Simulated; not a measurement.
# C3H7B: single points with varied inputs, part 2 of 2

Gaussian basis; the settings change from run to run.

## Step 9: r2SCAN50/6-31G*

Set apart from the defaults: multiplicity 3, atoms shaken by 0.08 Å, D4 dispersion, high accuracy, the search for lower states set to full.

Contents of in.yaml:

```yaml
crystal:
  periodic: [false, false, false]
  atoms:
    - {symbol: B, position_ang: [-0.673742, 2.009410, 0.396051]}
    - {symbol: C, position_ang: [-0.002094, 0.628158, 0.621370]}
    - {symbol: C, position_ang: [-0.099438, -0.321667, -0.300598]}
    - {symbol: C, position_ang: [0.632987, -1.776025, -0.469616]}
    - {symbol: H, position_ang: [-1.178134, 2.252189, -0.527564]}
    - {symbol: H, position_ang: [-0.401162, 2.839558, 1.224481]}
    - {symbol: H, position_ang: [0.513312, 0.302278, 1.510440]}
    - {symbol: H, position_ang: [-0.614494, -0.084369, -1.321135]}
    - {symbol: H, position_ang: [-0.263218, -2.371147, -0.498118]}
    - {symbol: H, position_ang: [0.841351, -1.939500, 0.549883]}
    - {symbol: H, position_ang: [1.264503, -1.821605, -1.210084]}
basis:
  gaussian: {orbitals: "6-31G*"}
magnetization: {spin_polarized: true, initial_magnetization: 2}
hamiltonian: {xc: {name: r2SCAN50}, dispersion: d4}
accuracy: high
scf: {lower_state_search: full}
output: {forces: true}
```

Command:

```console
$ dft run in.yaml --threads 2 --pin off --events-out ev --progress --plain --max-ram 4352MiB
```

The log of the run (excerpt; [...] marks lines left out):

```text
Functional definition: r2SCAN50
  name "r2SCAN50"
  cite "Bursch, Neugebauer, Ehlert & Grimme, J. Chem. Phys. 156, 134105 (2022) doi:10.1063/5.0086040"
  cite "Furness, Kaplan, Ning, Perdew & Sun, J. Phys. Chem. Lett. 11, 8208 (2020) doi:10.1021/acs.jpclett.0c02405"
  cite "Furness, Kaplan, Ning, Perdew & Sun, J. Phys. Chem. Lett. 11, 9248 (2020) doi:10.1021/acs.jpclett.0c03077"
  parent r2scan
[...]
1784 factors; integrals over basis functions are off by at most 3.0e-9 eV
[...]
mean field -3892.36389428 eV, -143.0417347756 hartree, gradient 1.0e-7 eV, S^2 2.011179; 8 other end points of the search recorded, 0 dependent functions left out
[...]
reference -3892.36389495 eV, -143.0417348005 hartree; 16, 14 occupied and 58, 60 virtual orbitals, 1784 factors
Total energy: -3892.41624409 eV, -143.0436585957 hartree
[...]
Atom 1 at    -0.002094     0.628158     0.621370 Å, force    -0.216435     5.880601     4.603521 eV/Å
Atom 2 at    -0.099438    -0.321667    -0.300598 Å, force    -0.439942    -8.112117   -10.056583 eV/Å
Atom 3 at     0.632987    -1.776025    -0.469616 Å, force    -6.806815     4.235321     5.734869 eV/Å
Atom 4 at    -1.178134     2.252189    -0.527564 Å, force    -1.877855     0.622923    -3.120956 eV/Å
Atom 5 at    -0.401162     2.839558     1.224481 Å, force    -0.440131    -0.062253    -0.142155 eV/Å
Atom 6 at     0.513312     0.302278     1.510440 Å, force     0.015922     0.495709     0.504651 eV/Å
Atom 7 at    -0.614494    -0.084369    -1.321135 Å, force     0.765639    -0.188762     2.328996 eV/Å
Atom 8 at    -0.263218    -2.371147    -0.498118 Å, force    -0.071828    -0.749722    -1.268426 eV/Å
Atom 9 at     0.841351    -1.939500     0.549883 Å, force     2.114011    -0.731995     0.873594 eV/Å
Atom 10 at     1.264503    -1.821605    -1.210084 Å, force     3.691027    -0.613242    -3.715509 eV/Å
Dipole moment:     0.166386    -0.559247    -0.053637 e Å
```

It took 25 s on 2 threads of Arm Neoverse V2, shared host; peak memory 0.5 GiB.

Largest force 12.928 eV/Å, dipole 2.81 D, ⟨S²⟩ 2.011.

## Step 10: CAM-B3LYP/6-31G*

Set apart from the defaults: atoms shaken by 0.03 Å, D3(BJ) with three-body dispersion.

Contents of in.yaml:

```yaml
crystal:
  periodic: [false, false, false]
  atoms:
    - {symbol: B, position_ang: [-0.579910, 1.972200, 0.424332]}
    - {symbol: C, position_ang: [0.024875, 0.621086, 0.593565]}
    - {symbol: C, position_ang: [-0.100190, -0.345922, -0.349626]}
    - {symbol: C, position_ang: [0.491942, -1.756066, -0.351564]}
    - {symbol: H, position_ang: [-1.125331, 2.306914, -0.595058]}
    - {symbol: H, position_ang: [-0.496519, 2.825105, 1.274305]}
    - {symbol: H, position_ang: [0.537834, 0.311974, 1.539999]}
    - {symbol: H, position_ang: [-0.523382, 0.022792, -1.366719]}
    - {symbol: H, position_ang: [-0.291349, -2.435837, -0.482292]}
    - {symbol: H, position_ang: [0.981595, -1.916044, 0.548771]}
    - {symbol: H, position_ang: [1.191812, -1.828825, -1.200985]}
basis:
  gaussian: {orbitals: "6-31G*"}
hamiltonian: {xc: {name: CAM-B3LYP}, dispersion: d3bjatm}
```

Launched as before.

The log of the run (excerpt; [...] marks lines left out):

```text
Functional definition: CAM-B3LYP
  name "CAM-B3LYP"
  cite "Yanai, Tew & Handy, Chem. Phys. Lett. 393, 51 (2004) doi:10.1016/j.cplett.2004.06.011"
  cite "Iikura, Tsuneda, Yanai & Hirao, J. Chem. Phys. 115, 3540 (2001) doi:10.1063/1.1383587"
  cite "Becke, Phys. Rev. A 38, 3098 (1988) doi:10.1103/PhysRevA.38.3098"
  cite "Lee, Yang & Parr, Phys. Rev. B 37, 785 (1988) doi:10.1103/PhysRevB.37.785"
  cite "Vosko, Wilk & Nusair, Can. J. Phys. 58, 1200 (1980) doi:10.1139/p80-159"
[...]
  # Exact exchange under (alpha + beta erf(omega r))/r, Becke's under what is left of 1/r.
[...]
950 factors; their error is unknown
283 factors; integrals over basis functions are off by at most 7.1e-6 eV
[...]
mean field -3897.60593798 eV, -143.2343763286 hartree, gradient 3.1e-5 eV, S^2 0.000000; 0 other end points of the search recorded, 0 dependent functions left out
reference -3897.60604029 eV, -143.2343800885 hartree; 15, 15 occupied and 59, 59 virtual orbitals, 950 factors
Total energy: -3897.74051500 eV, -143.2393219428 hartree
```

It took 0.9 s on 2 threads of Arm Neoverse V2, shared host.

## Step 11: All runs side by side

| level | charge | multiplicity | geometry | functions | energy (eV) | time |
| --- | --- | --- | --- | --- | --- | --- |
| B3LYP/6-31G* | 0 | 1 | shaken | 74 | -3899.731 | 1.1 s |
| SPW92/aug-cc-pVDZ | 0 | 1 | shaken | 155 | -3861.083 | 5.5 s |
| wB97X-V/cc-pVTZ | 0 | 1 | scaled | 218 | -3900.130 | 7 s |
| RPBE/def2-mTZVPP | 0 | 1 | relaxed | 111 | -3903.040 | 1.3 s |
| wB97X-V/cc-pVDZ | 0 | 1 | scaled | 91 | -3896.896 | 24 s |
| rPW86-PBE/aug-pcseg-2 | 0 | 3 | relaxed | 345 | -3908.019 | 34 s |
| PBE0/x2c-TZVPPall | 0 | 1 | relaxed | 222 | -3898.214 | 21 s |
| r2SCAN50/6-31G* | 0 | 3 | shaken | 74 | -3892.416 | 25 s |
| CAM-B3LYP/6-31G* | 0 | 1 | shaken | 74 | -3897.741 | 0.9 s |

## Step 12: What came out

The summary covers parts 1 to 2.

| quantity | value |
| --- | --- |
| runs | 9 |
| quickest | CAM-B3LYP/6-31G*, 0.9 s |
| slowest | rPW86-PBE/aug-pcseg-2, 34 s |
| spread of total energies, same state and geometry | 4.8 eV |
| dipole, same state and geometry | 2.19 to 2.34 D |

What this shows: rPW86-PBE/aug-pcseg-2 took 38 times as long as CAM-B3LYP/6-31G*. The jobs differ in tasks and options as well as level. At the PBE0-D4/def2-TZVP geometry and in the same state, runs without warnings or point charges leave forces up to 0.58 eV/Å (RPBE/def2-mTZVPP), against 7.5 eV/Å where the atoms were moved.
